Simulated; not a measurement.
# Cu3Pd: response to strain

Aim: deform Cu3Pd (zz strain of +2 %) and compute stress, forces and field gradients with LAPW, PAW and all-electron datasets made for the crystal.

Program: an electronic-structure code. Level of theory: DFT PBEsol, scalar-relativistic. These are calculated values, not measurements.

### 1 The structure to begin with

The structure is cubic, space group Pm-3m (No. 221). The conventional cell has a = 3.722 Å, b = 3.722 Å, c = 3.722 Å, α = 90.00°, β = 90.00°, γ = 90.00°. Cu (site symmetry 4/mmm) is surrounded by 8 Cu at 2.63 Å and 4 Pd at 2.63 Å. Pd (site symmetry m-3m) has 12 Cu at 2.63 Å in its first shell of neighbours.

As a file:

```
Cu Pd
1.0
     3.72200    0.00000    0.00000
     0.00000    3.72200    0.00000
     0.00000    0.00000    3.72200
Cu Pd
3 1
Cartesian
  0.0000 1.8610 1.8610
  1.8610 0.0000 1.8610
  1.8610 1.8610 0.0000
  0.0000 0.0000 0.0000
```

Atoms are numbered in the order of the input: Cu1, Cu2, Cu3, Pd4.

### 2 After the deformation

Space group Pm-3m before, P4/mmm after.

### 3 LAPW, all electrons

The input, input.yaml:

```yaml
crystal:
  lattice:
    - [3.722, 0.0, 0.0]
    - [0.0, 3.722, 0.0]
    - [0.0, 0.0, 3.79644]
  atoms:
    - { symbol: Cu, position: [0.0, 0.5, 0.5] }
    - { symbol: Cu, position: [0.5, 0.0, 0.5] }
    - { symbol: Cu, position: [0.5, 0.5, 0.0] }
    - { symbol: Pd, position: [0.0, 0.0, 0.0] }
kpoints:
  mp_grid: { grid: [9, 9, 9] }
  band_path:
    path:
      - [0.0, 0.0, 0.0]
      - [0.0, 0.5, 0.0]
      - [0.5, 0.5, 0.0]
      - [0.0, 0.0, 0.0]
      - [0.0, 0.0, 0.5]
      - [0.0, 0.5, 0.5]
      - [0.5, 0.5, 0.5]
      - [0.0, 0.0, 0.5]
      - [0.0, 0.5, 0.0]
    npoints: 5
scf:
  occupations: { method: fermi_dirac, width: 0.05 }
hamiltonian:
  xc: pbesol
  pseudopotentials: { kind: all_electron, lapw: { basis_error: 0.0005 } }
output:
  forces: true
  stress: true
  eigenvalues: true
```

Started as:

```console
$ dft run input.yaml --threads 1 --pin off --max-ram 4096MiB --backend cpu --events-out ev --progress --plain --runs-dir out
```

The log of the run (excerpt; [...] marks lines left out):

```text
LAPW: plane waves up to 8.965 Å⁻¹, error target 5.0e-4 eV per atom; small_component_spin mean_spin; Cu in spheres of 1.298 Å, 19 of its electrons in bands, Dirac shells []; Pd in spheres of 1.334 Å, 28 of its electrons in bands, Dirac shells []
[...]
Pseudopotentials: kind: all_electron
Pseudopotential: Cu, LAPW, valence charge 19, Koelling and Harmon's equation, gaussian nucleus
Pseudopotential: Pd, LAPW, valence charge 28, Koelling and Harmon's equation, gaussian nucleus
Functional definition: PBEsol
[...]
Crystal: 4 atoms, lattice volume = 52.593 Å³
Basis set: ecut = 306.2432383570731 eV, 627 PW (Γ), exchange–correlation at level 2
Bands: 51, of which v1, the nominal top of the filled ones, is band 43 counted from 1 (42 counted from 0)
Symmetry: 16 space group operations
Space group: P4/mmm (ITA 123), of the structure as read, at distance tolerance 3.7e-5 Å
k-points: 75 of 729
[...]
SCF iter   1: F=—  HF=-272238.539885 eV  |F-HF|=—  |Δ(HF+E_count)|=         —  Δρ=6.77e-2  dr2=3.11e0  ethr=3.65e-3  ⟨swp⟩=2.0  Hψ=26026  notcnv=0
[...]
the basis was enlarged: its passes take 130.9 KiB over the memory plan, 1 of 1 planned eigensolver slots
[...]
SCF iter  14: F=-272234.429936 eV  HF=-272234.429936 eV  |F-HF|=4.66e-8  |Δ(HF+E_count)|=   7.10e-8  Δρ=2.95e-6  dr2=6.18e-9  ethr=2.17e-11  ⟨swp⟩=2.0  Hψ=11057  notcnv=0
[...]
NSCF: frozen V_eff on 41 k-points
SCF converged after 14 iterations
Free energy (F): -272234.429936 eV
[...]
E sigma→0 (E₀):  -272234.423545 eV
Entropy (-TS):   -0.012781 eV (-3.195 meV/atom)
Fermi energy:    16.674117 eV
[...]
--- Forces (eV/Å), atoms counted from 1 ---
  atom   1  Cu    -0.00000000    -0.00000000     0.00000000
  atom   2  Cu    -0.00000000    -0.00000000    -0.00000000
  atom   3  Cu     0.00000000    -0.00000000    -0.00000000
  atom   4  Pd    -0.00000000     0.00000000     0.00000000
[...]
--- Stress (GPa, compression-positive) ---
      -10.490589      -0.000000      -0.000000
       -0.000000     -10.490589      -0.000000
       -0.000000      -0.000000     -11.522226
  P = ⅓ Tr σ = -10.8345 GPa (-108.345 kbar)
--- Band table (eV; the first three rows and the last of 75) ---
[...]
```

It took 58 s on 1 thread of Intel Xeon 6975P-C (Granite Rapids), shared host; peak memory 0.87 GiB.

This run gives: pressure -10.83 GPa; no gap.

### 4 PAW with frozen cores

The input, input.yaml:

```yaml
crystal:
  lattice:
    - [3.722, 0.0, 0.0]
    - [0.0, 3.722, 0.0]
    - [0.0, 0.0, 3.79644]
  atoms:
    - { symbol: Cu, position: [0.0, 0.5, 0.5] }
    - { symbol: Cu, position: [0.5, 0.0, 0.5] }
    - { symbol: Cu, position: [0.5, 0.5, 0.0] }
    - { symbol: Pd, position: [0.0, 0.0, 0.0] }
kpoints:
  mp_grid: { grid: [9, 9, 9] }
scf:
  occupations: { method: fermi_dirac, width: 0.05 }
hamiltonian:
  xc: pbesol
  pseudopotentials: { kind: paw }
output:
  forces: true
  stress: true
  eigenvalues: true
  efg: { contact_densities: true }
```

Started as:

```console
$ dft run input.yaml --threads 1 --pin off --max-ram 4096MiB --backend cpu --events-out ev --progress --plain --runs-dir out
```

The log of the run (excerpt; [...] marks lines left out):

```text
Pd: output.efg is read without spin–orbit coupling, which moves field gradients at and beside such atoms by some per cent and up to a factor of two; PAW files take it under magnetization.noncollinear and magnetization.spin_orbit
[...]
Pseudopotentials: kind: paw
Pseudopotential: Cu, paw, valence charge 19, recommended cutoff 420 eV (normal)
Pseudopotential: Pd, paw, valence charge 18, recommended cutoff 420 eV (normal)
[... 1 set-up line as earlier in the session ...]
[...]
Crystal: 4 atoms, lattice volume = 52.593 Å³
Basis set: ecut = 420 eV, 1029 PW (Γ), exchange–correlation on 50×50×54 points (8 copies of the dense FFT grid, shifted against one another)
Bands: 45, of which v1, the nominal top of the filled ones, is band 38 counted from 1 (37 counted from 0)
[... 2 set-up lines as earlier in the session ...]
k-points: 75 of 729
[...]
--- Stress (GPa, compression-positive) ---
      -10.485873      -0.000000      -0.000000
       -0.000000     -10.485873      -0.000000
       -0.000000      -0.000000     -11.520699
  P = ⅓ Tr σ = -10.8308 GPa (-108.308 kbar)
--- PAW observables at the nuclei: V_zz in 10²¹ V/m², potentials from the cell's mean, atoms counted from 1 ---
  atom   1  Cu V_zz =    +2.310515   η = 0.0590   by run symmetry: allowed
            electrostatic potential = -3762.102105 V   contact ρ = 147252.916120 e/Å³
  atom   2  Cu V_zz =    +2.310515   η = 0.0590   by run symmetry: allowed
            electrostatic potential = -3762.102105 V   contact ρ = 147252.916120 e/Å³
  atom   3  Cu V_zz =    +2.401768   η = 0.0000   by run symmetry: allowed
            electrostatic potential = -3762.131266 V   contact ρ = 147253.197396 e/Å³
  atom   4  Pd V_zz =    +0.057345   η = 0.0000   by run symmetry: allowed
            electrostatic potential = -7250.790234 V   contact ρ = 864348.253887 e/Å³
--- Band table (eV; the first three rows and the last of 75) ---
[...]
```

Run time: 5.9 s. Hardware: 1 thread of Intel Xeon 6975P-C (Granite Rapids), shared host; peak memory 0.52 GiB.

In short: pressure -10.83 GPa; no gap; Vzz Cu1 2.31 (η = 0.06), Cu3 2.40 (η = 0.00), Pd4 0.06 (η = 0.00) (10²¹ V/m²).

### 5 All-electron PAW on datasets made for the crystal

Changes to input.yaml since step 4:

```diff
@@ -16,3 +16,3 @@
   xc: pbesol
-  pseudopotentials: { kind: paw }
+  pseudopotentials: { kind: all_electron, datasets: crystal }
 output:
```

Started as:

```console
$ dft run input.yaml --threads 1 --pin off --max-ram 4096MiB --backend cpu --events-out ev --progress --plain --runs-dir out
```

The log of the run (excerpt; [...] marks lines left out):

```text
[...]
Pd: output.efg is read without spin–orbit coupling, which moves field gradients at and beside such atoms by some per cent and up to a factor of two; PAW files take it under magnetization.noncollinear and magnetization.spin_orbit
[...]
[... 1 set-up line as earlier in the session ...]
Pseudopotential: Cu, paw, valence charge 19, recommended cutoff 280 eV (normal), Koelling and Harmon's equation, gaussian nucleus
Pseudopotential: Pd, paw, valence charge 18, recommended cutoff 280 eV (normal), Koelling and Harmon's equation, gaussian nucleus
[... 1 set-up line as earlier in the session ...]
[...]
Crystal: 4 atoms, lattice volume = 52.593 Å³
Basis set: ecut = 280 eV, 555 PW (Γ), exchange–correlation on 48×48×48 points (8 copies of the dense FFT grid, shifted against one another)
Bands: 26, of which v1, the nominal top of the filled ones, is band 22 counted from 1 (21 counted from 0)
[...]
       -0.000000     -10.491154      -0.000000
       -0.000000      -0.000000     -11.522886
  P = ⅓ Tr σ = -10.8351 GPa (-108.351 kbar)
  It holds what live shells' own plane waves past their cutoff add
--- PAW observables at the nuclei: V_zz in 10²¹ V/m², potentials from the cell's mean, atoms counted from 1 ---
  atom   1  Cu V_zz =    +2.344286   η = 0.0549   by run symmetry: allowed
            electrostatic potential = -3760.619348 V   contact ρ = 147323.291227 e/Å³
  atom   2  Cu V_zz =    +2.344286   η = 0.0549   by run symmetry: allowed
            electrostatic potential = -3760.619348 V   contact ρ = 147323.291227 e/Å³
  atom   3  Cu V_zz =    +2.451197   η = 0.0000   by run symmetry: allowed
            electrostatic potential = -3760.649525 V   contact ρ = 147323.570509 e/Å³
  atom   4  Pd V_zz =    +0.064844   η = 0.0000   by run symmetry: allowed
            electrostatic potential = -7248.980616 V   contact ρ = 864349.873429 e/Å³
--- Band table (eV; the first three rows and the last of 75) ---
[... band rows left out ...]
[...]
```

Run time: 22 s. Hardware: 1 thread of Intel Xeon 6975P-C (Granite Rapids), shared host; peak memory 0.87 GiB.

This run gives: pressure -10.84 GPa; no gap; Vzz Cu1 2.34 (η = 0.05), Cu3 2.45 (η = 0.00), Pd4 0.06 (η = 0.00) (10²¹ V/m²).

### 6 Side by side

Stress (GPa, compression positive):

| method | xx | yy | zz | yz | xz | xy |
| --- | --- | --- | --- | --- | --- | --- |
| LAPW | -10.49 | -10.49 | -11.52 | 0.00 | 0.00 | 0.00 |
| PAW | -10.49 | -10.49 | -11.52 | 0.00 | 0.00 | 0.00 |
| crystal datasets | -10.49 | -10.49 | -11.52 | 0.00 | 0.00 | 0.00 |

```
          method  pressure (GPa)  Vzz Cu1 (10²¹ V/m²)  Vzz Cu3 (10²¹ V/m²)  Vzz Pd4 (10²¹ V/m²)  SCF cycles, by the record's count
            LAPW          -10.83                    –                    –                    –                                 14
             PAW          -10.83                 2.31                 2.40                 0.06                                  8
crystal datasets          -10.84                 2.34                 2.45                 0.06                                 14
```

### 7 Outcome

```
                                 quantity                                                 value
                                 pressure  LAPW -10.83, PAW -10.83, crystal datasets -10.84 GPa
largest shear or deviatoric stress (LAPW)                                              0.69 GPa
```

The largest part of the stress beyond the pressure is 0.69 GPa in size, in the zz component; the atoms are carried along and not relaxed. No run of the undeformed cell stands beside it, so pressure and stress hold what the given cell had before the change, as far as its symmetry allows. PAW: stress within 0.01 GPa of LAPW. Crystal datasets: stress within 0.01 GPa of LAPW.
